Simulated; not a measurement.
## Molecular dynamics of Na7Sr4Si2As8, charge -1

Input file:

```yaml
crystal:
  lattice:
    - [4.818422, -8.312012, 0.0]
    - [4.818422, 8.312012, 0.0]
    - [-0.105759, 0.0, 7.492996]
  atoms:
    - { symbol: Na, position: [0.44850338, 0.07050863, 0.40583227] }
    - { symbol: Na, position: [-0.07680969, 0.57717974, 0.82705425] }
    - { symbol: Na, position: [0.57518193, 0.86748692, 0.17415667] }
    - { symbol: Na, position: [-0.05012836, 0.86494425, 0.16749804] }
    - { symbol: Na, position: [0.74842365, 0.72828623, 0.6738744] }
    - { symbol: Na, position: [0.21664005, 0.13469879, 0.55806474] }
    - { symbol: Na, position: [0.83586695, 0.18964098, 0.74513819] }
    - { symbol: Sr, position: [0.84955063, 0.472676, 0.2890033] }
    - { symbol: Sr, position: [0.40581502, 0.4208033, 0.32623178] }
    - { symbol: Sr, position: [0.33087941, 0.93345736, 0.81875177] }
    - { symbol: Sr, position: [0.31568825, 0.46545274, 0.81404561] }
    - { symbol: Si, position: [0.20634276, 0.66132589, 0.44358813] }
    - { symbol: Si, position: [0.53393677, 0.30276933, 0.96169883] }
    - { symbol: As, position: [0.1882757, 0.59570369, 0.09997508] }
    - { symbol: As, position: [0.5574462, 0.36312462, 0.6353091] }
    - { symbol: As, position: [0.67126876, 0.58159437, 0.04793666] }
    - { symbol: As, position: [0.24396894, 0.17467708, 0.07376361] }
    - { symbol: As, position: [0.68339071, 0.18037395, 0.09096116] }
    - { symbol: As, position: [0.08895301, 0.3534048, 0.49548723] }
    - { symbol: As, position: [0.47276804, 0.80961078, 0.52853453] }
    - { symbol: As, position: [0.07679062, 0.781509, 0.53166708] }
total_charge: -1
basis:
  ecutwfc: 420.0
kpoints:
  mp_grid: { grid: [1, 1, 1] }
hamiltonian:
  xc: pbe
scf:
  occupations: { method: fermi_dirac, width: 0.05 }
  lower_state_search: "off"
md:
  timestep: 2
  n_steps: 400
  ensemble: nve
  temperature: 2400.0
  initial_velocities: maxwell_boltzmann
  seed: 599014
```

Launched with:

```bash
$ dft run input.yaml --threads 2 --pin off --max-ram 5120MiB --backend cpu --events-out ev --progress --plain --runs-dir out
```

It goes on from the last frame of an earlier run, with new velocities.

Output, in part (step lines):

```
md step     0: t =     0.00 fs  T =  2400.0 K  F+E_penalty+E_count = -64705.47172073 eV  E_kin = 6.204480 eV  conserved = -64699.26724078 eV  (14 SCF iters)
md step     1: t =     2.00 fs  T =  2362.9 K  F+E_penalty+E_count = -64705.37549171 eV  E_kin = 6.108648 eV  conserved = -64699.26684416 eV  (11 SCF iters)
md step     2: t =     4.00 fs  T =  2320.3 K  F+E_penalty+E_count = -64705.26477098 eV  E_kin = 5.998362 eV  conserved = -64699.26640885 eV  (11 SCF iters)
md step     3: t =     6.00 fs  T =  2275.0 K  F+E_penalty+E_count = -64705.14736557 eV  E_kin = 5.881331 eV  conserved = -64699.26603429 eV  (11 SCF iters)
md step     4: t =     8.00 fs  T =  2229.7 K  F+E_penalty+E_count = -64705.03007944 eV  E_kin = 5.764280 eV  conserved = -64699.26579924 eV  (11 SCF iters)
md step     5: t =    10.00 fs  T =  2186.2 K  F+E_penalty+E_count = -64704.91752263 eV  E_kin = 5.651798 eV  conserved = -64699.26572445 eV  (5 SCF iters)
md step     6: t =    12.00 fs  T =  2145.3 K  F+E_penalty+E_count = -64704.81178932 eV  E_kin = 5.546031 eV  conserved = -64699.26575788 eV  (4 SCF iters)
md step     7: t =    14.00 fs  T =  2107.1 K  F+E_penalty+E_count = -64704.71319734 eV  E_kin = 5.447401 eV  conserved = -64699.26579635 eV  (4 SCF iters)
[... lines left out ...]
md step   400: t =   800.00 fs  T =  1764.8 K  F+E_penalty+E_count = -64703.82728005 eV  E_kin = 4.562238 eV  conserved = -64699.26504170 eV  (12 SCF iters)
```

The steps, from the saved trajectory:

```tsv
time (fs)	T (K)	potential energy less start (eV)	conserved less start (meV/atom)
0	2400	0.000	0.00
26	1973	1.107	0.13
52	1964	1.129	0.06
78	1664	1.906	0.14
104	2087	0.810	0.01
130	2148	0.652	0.06
156	2154	0.639	0.10
182	1954	1.155	0.06
208	1447	2.466	0.13
234	1644	1.956	0.07
260	1856	1.408	0.06
286	2037	0.940	0.09
312	2210	0.492	0.08
338	1860	1.397	0.05
364	1292	2.869	0.19
390	1767	1.637	0.03
416	1487	2.361	0.08
442	1569	2.149	0.03
468	1422	2.529	0.06
494	1320	2.794	0.07
520	1549	2.203	0.13
546	1754	1.670	0.01
572	1519	2.280	0.08
598	1583	2.116	0.12
624	1659	1.916	0.09
650	1528	2.257	0.12
676	1666	1.901	0.09
702	1596	2.081	0.07
728	1393	2.604	0.09
754	1682	1.860	0.14
780	2301	0.257	0.02
```

The run went to its last step. The conserved energy stayed within 0.21 meV per atom of its start (net change 0.1 meV per atom), so the integration is sound. A run of 0.8 ps of so small a system gives no equilibrium averages. Limits of this set-up: coarse k mesh, no spin, though dangling bonds at a vacancy may carry it, a small cell, in which the defect meets its images, a typed lattice constant that wasn't relaxed here, charged cell in a uniform background, uncorrected.

Mean squared displacements from the first frame to the last, about the centre of mass: Na 5.47 Å², Sr 0.23 Å², Si 0.35 Å², As 0.57 Å².

Last frame:

```xyz
21
Lattice="4.8184 -8.3120 0.0000 4.8184 8.3120 0.0000 -0.1058 0.0000 7.4930" Properties=species:S:1:pos:R:3
Na 2.179 -5.689 1.567
Na 2.270 4.263 6.418
Na 8.507 1.685 -1.483
Na 5.349 6.084 1.421
Na 6.815 -0.144 5.066
Na 1.296 -0.117 4.641
Na 5.118 -6.391 8.914
Sr 6.193 -3.026 2.786
Sr 3.840 0.518 2.263
Sr 6.297 5.153 5.771
Sr 3.770 1.482 6.089
Si 4.029 3.615 3.831
Si 4.417 -1.556 7.386
As 3.855 3.542 0.917
As 3.963 -1.415 4.821
As 6.128 -0.173 0.542
As 2.053 -0.523 -0.208
As 4.221 -4.036 -0.458
As 1.075 2.427 3.996
As 6.075 2.169 4.447
As 4.221 5.998 4.389
```

Run time: 6.2 min on 2 threads of AMD EPYC 9R45 (Zen 5), with other jobs on the host, peak memory 0.83 GiB.
